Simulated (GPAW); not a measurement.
Write an ASE script for GPAW 26.7.0 that does the following.

```
Task                : relaxation of cell and atoms
Functional          : PBEsol
Potentials or basis : PAW data sets generated in the run's folder for this functional
Cutoff              : 600 eV
Basis               : pw
k mesh              : 6 × 6 × 6
Occupations         : fermi-dirac, width 0.05 eV
Spin                : no spin polarisation
Target pressure     : 10 GPa
Maxiter             : 150
Optimizer           : BFGS
Fmax                : 0.02 eV/Å
Max steps           : 60
Target pressure     : 10 GPa
Convergence         : density=1e-05 forces=0.0001
```

IrRh3:

```
Ir Rh
1.0
     3.81706    0.00000    0.00000
     0.00000    3.81706    0.00000
     0.00000    0.00000    3.81706
Ir Rh
1 3
Direct
  0.00000 0.00000 0.00000
  0.50000 0.50000 0.00000
  0.50000 0.00000 0.50000
  0.00000 0.50000 0.50000
```

The cell comes from a database or a generator and needn't be the stable form of this composition.

The input as run:

run.py

```python
from ase import Atoms
from ase.filters import FrechetCellFilter
from ase.io import write
from ase.optimize import BFGS
from ase.units import GPa
from gpaw import GPAW, PW, setup_paths

setup_paths.insert(0, '.')

atoms = Atoms(['Ir', 'Rh', 'Rh', 'Rh'],
              cell=[[3.81706029, 0.0, 0.0],
                    [0.0, 3.81706029, 0.0],
                    [0.0, 0.0, 3.81706029]],
              scaled_positions=[[0.0, 0.0, 0.0],
                                [0.5, 0.5, 0.0],
                                [0.5, 0.0, 0.5],
                                [0.0, 0.5, 0.5]],
              pbc=True)

calc = GPAW(mode=PW(600),
            xc='PBEsol',
            kpts={'size': (6, 6, 6), 'gamma': True},
            occupations={'name': 'fermi-dirac', 'width': 0.05},
            nbands=52,
            convergence={'density': 1e-05, 'forces': 0.0001},
            maxiter=150,
            txt='gpaw.txt')
atoms.calc = calc
opt = BFGS(FrechetCellFilter(atoms, scalar_pressure=10 * GPa), trajectory='relax.traj', logfile='-')
done = opt.run(fmax=0.02, steps=60)
calc.write('gs.gpw')
write('result.traj', atoms)
print('Converged:', done)
print('Cell:', atoms.cell.cellpar().round(4))
print('Volume:', round(atoms.get_volume(), 4))
print(atoms.get_scaled_positions().round(5))
```

Potentials or basis: PAW data sets generated in the run's folder for this functional, pw.

Launch:

```console
$ gpaw-setup -f PBEsol Ir Rh
$ OMP_NUM_THREADS=1 python run.py
```

It gave:

```
Relaxed volume                                         : 13.29 Å³/atom
Relaxed cell                                           : a = 3.761 Å, b = 3.761 Å, c = 3.761 Å, α = 90.00°, β = 90.00°, γ = 90.00°
Space group after relaxing (to 0.05 Å)                 : Pm-3m (No. 221)
Energy change on relaxing (the enthalpy is what falls) : +8.8 meV/atom
Ionic steps                                            : 4
Pressure after relaxing                                : 10.0 GPa
Band gap on the k mesh                                 : none (metal or under the smearing width)
```

Caveat: the real-space grid changes only in steps as the cell moves.

Wall time 2 min on 1 thread of Intel(R) Xeon(R) Platinum 8488C (Sapphire Rapids), on a shared host, peak memory 0.24 GiB.
